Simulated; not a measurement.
# Molecular dynamics of K₅Ga₂O₆, charge -1

The input (input.yaml):

```yaml
crystal:
  lattice:
    - [3.59447, -5.580402, 0.0]
    - [3.59447, 5.580402, 0.0]
    - [-1.346032, 0.0, 6.388212]
  atoms:
    - { symbol: K, position: [0.73259692, 0.5759897, 0.26382478] }
    - { symbol: K, position: [0.52578225, 0.07403041, -0.06126253] }
    - { symbol: K, position: [0.84577331, 0.18541899, 0.46447196] }
    - { symbol: K, position: [0.27341189, 0.80459355, 0.46367636] }
    - { symbol: K, position: [0.38249067, 0.49344721, 0.71594659] }
    - { symbol: Ga, position: [0.90297064, 0.82277913, 0.78379591] }
    - { symbol: Ga, position: [0.13113413, 0.19676684, 0.10451722] }
    - { symbol: O, position: [0.89762268, 0.56353825, 0.65900142] }
    - { symbol: O, position: [0.85212866, 0.90180733, 0.06643355] }
    - { symbol: O, position: [0.15312054, 0.09361981, 0.81645735] }
    - { symbol: O, position: [0.06130672, 0.44349025, 0.16304815] }
    - { symbol: O, position: [0.35865166, 0.19843979, 0.28189146] }
    - { symbol: O, position: [0.64520779, 0.85743778, 0.65273535] }
total_charge: -1
basis:
  ecutwfc: 420.0
kpoints:
  mp_grid: { grid: [2, 2, 2] }
hamiltonian:
  xc: pbe
scf:
  occupations: { method: fermi_dirac, width: 0.05 }
  lower_state_search: "off"
md:
  timestep: 1
  n_steps: 400
  ensemble: nvt_langevin
  temperature: 2400.0
  initial_velocities: maxwell_boltzmann
  seed: 481842
  friction: 0.02
```

Command:

```bash
$ dft run input.yaml --threads 1 --pin off --max-ram 3072MiB --backend cpu --events-out ev --progress --plain --runs-dir out
```

It goes on from the last frame of an earlier run, with new velocities.

Output, in part (step lines):

```
md step     0: t =     0.00 fs  T =  2215.4 K  F+E_penalty+E_count = -18658.86385223 eV  E_kin = 3.722688 eV  (13 SCF iters)
md step     1: t =     1.00 fs  T =  2463.7 K  F+E_penalty+E_count = -18658.85674725 eV  E_kin = 4.139944 eV  (10 SCF iters)
md step     2: t =     2.00 fs  T =  2341.3 K  F+E_penalty+E_count = -18658.82915317 eV  E_kin = 3.934268 eV  (10 SCF iters)
md step     3: t =     3.00 fs  T =  2384.7 K  F+E_penalty+E_count = -18658.77715657 eV  E_kin = 4.007245 eV  (10 SCF iters)
md step     4: t =     4.00 fs  T =  2199.7 K  F+E_penalty+E_count = -18658.69767700 eV  E_kin = 3.696318 eV  (10 SCF iters)
md step     5: t =     5.00 fs  T =  2236.9 K  F+E_penalty+E_count = -18658.59666176 eV  E_kin = 3.758908 eV  (6 SCF iters)
md step     6: t =     6.00 fs  T =  2105.1 K  F+E_penalty+E_count = -18658.48032924 eV  E_kin = 3.537303 eV  (7 SCF iters)
md step     7: t =     7.00 fs  T =  1731.2 K  F+E_penalty+E_count = -18658.35911596 eV  E_kin = 2.909076 eV  (7 SCF iters)
[... lines left out ...]
md step   399: t =   399.00 fs  T =  2084.1 K  F+E_penalty+E_count = -18656.81124852 eV  E_kin = 3.502101 eV  (7 SCF iters)
md step   400: t =   400.00 fs  T =  2053.0 K  F+E_penalty+E_count = -18656.78599542 eV  E_kin = 3.449741 eV  (10 SCF iters)
```

The steps, from the saved trajectory:

```json
{"time (fs)": "0.0", "T (K)": "2215", "potential energy less start (eV)": "0.000"}
{"time (fs)": "13.0", "T (K)": "1532", "potential energy less start (eV)": "1.320"}
{"time (fs)": "26.0", "T (K)": "1771", "potential energy less start (eV)": "1.287"}
{"time (fs)": "39.0", "T (K)": "1890", "potential energy less start (eV)": "1.888"}
{"time (fs)": "52.0", "T (K)": "2765", "potential energy less start (eV)": "1.793"}
{"time (fs)": "65.0", "T (K)": "2258", "potential energy less start (eV)": "3.006"}
{"time (fs)": "78.0", "T (K)": "1886", "potential energy less start (eV)": "3.671"}
{"time (fs)": "91.0", "T (K)": "2416", "potential energy less start (eV)": "2.451"}
{"time (fs)": "104.0", "T (K)": "2467", "potential energy less start (eV)": "2.842"}
{"time (fs)": "117.0", "T (K)": "3028", "potential energy less start (eV)": "2.546"}
{"time (fs)": "130.0", "T (K)": "2511", "potential energy less start (eV)": "3.279"}
{"time (fs)": "143.0", "T (K)": "2123", "potential energy less start (eV)": "3.413"}
{"time (fs)": "156.0", "T (K)": "3463", "potential energy less start (eV)": "2.967"}
{"time (fs)": "169.0", "T (K)": "2603", "potential energy less start (eV)": "4.381"}
{"time (fs)": "182.0", "T (K)": "2845", "potential energy less start (eV)": "2.843"}
{"time (fs)": "195.0", "T (K)": "2585", "potential energy less start (eV)": "3.214"}
{"time (fs)": "208.0", "T (K)": "2247", "potential energy less start (eV)": "3.547"}
{"time (fs)": "221.0", "T (K)": "2209", "potential energy less start (eV)": "3.861"}
{"time (fs)": "234.0", "T (K)": "2158", "potential energy less start (eV)": "4.028"}
{"time (fs)": "247.0", "T (K)": "2650", "potential energy less start (eV)": "3.653"}
{"time (fs)": "260.0", "T (K)": "2132", "potential energy less start (eV)": "4.001"}
{"time (fs)": "273.0", "T (K)": "2776", "potential energy less start (eV)": "2.872"}
{"time (fs)": "286.0", "T (K)": "2841", "potential energy less start (eV)": "3.112"}
{"time (fs)": "299.0", "T (K)": "2764", "potential energy less start (eV)": "2.686"}
{"time (fs)": "312.0", "T (K)": "2463", "potential energy less start (eV)": "1.419"}
{"time (fs)": "325.0", "T (K)": "1685", "potential energy less start (eV)": "2.872"}
{"time (fs)": "338.0", "T (K)": "2949", "potential energy less start (eV)": "1.616"}
{"time (fs)": "351.0", "T (K)": "1740", "potential energy less start (eV)": "2.955"}
{"time (fs)": "364.0", "T (K)": "2211", "potential energy less start (eV)": "1.640"}
{"time (fs)": "377.0", "T (K)": "1935", "potential energy less start (eV)": "1.744"}
{"time (fs)": "390.0", "T (K)": "2561", "potential energy less start (eV)": "1.965"}
```

The run went to its last step. A run of 0.4 ps of so small a system gives no equilibrium averages. Limits of this set-up: coarse k mesh, charged cell in a uniform background, uncorrected.

Mean squared displacements from the first frame to the last, about the centre of mass: K 0.47 Å², Ga 0.21 Å², O 0.30 Å².

Last frame:

```xyz
13
Lattice="3.5945 -5.5804 0.0000 3.5945 5.5804 0.0000 -1.3460 0.0000 6.3882" Properties=species:S:1:pos:R:3
K 4.407 -0.612 2.287
K 3.208 -2.629 0.451
K 3.891 -4.311 3.666
K 3.311 2.830 2.743
K 2.761 0.449 5.765
Ga 5.720 -0.523 5.338
Ga 0.923 -0.156 1.166
O 5.409 -2.496 4.808
O 6.274 0.153 0.551
O 0.548 -0.528 5.640
O 1.408 1.504 1.653
O 1.756 -1.197 2.474
O 4.850 0.879 4.198
```

Time of the run: 22 min on 1 thread of AMD EPYC 9R14 (Zen 4) (shared host), peak memory 0.71 GiB.
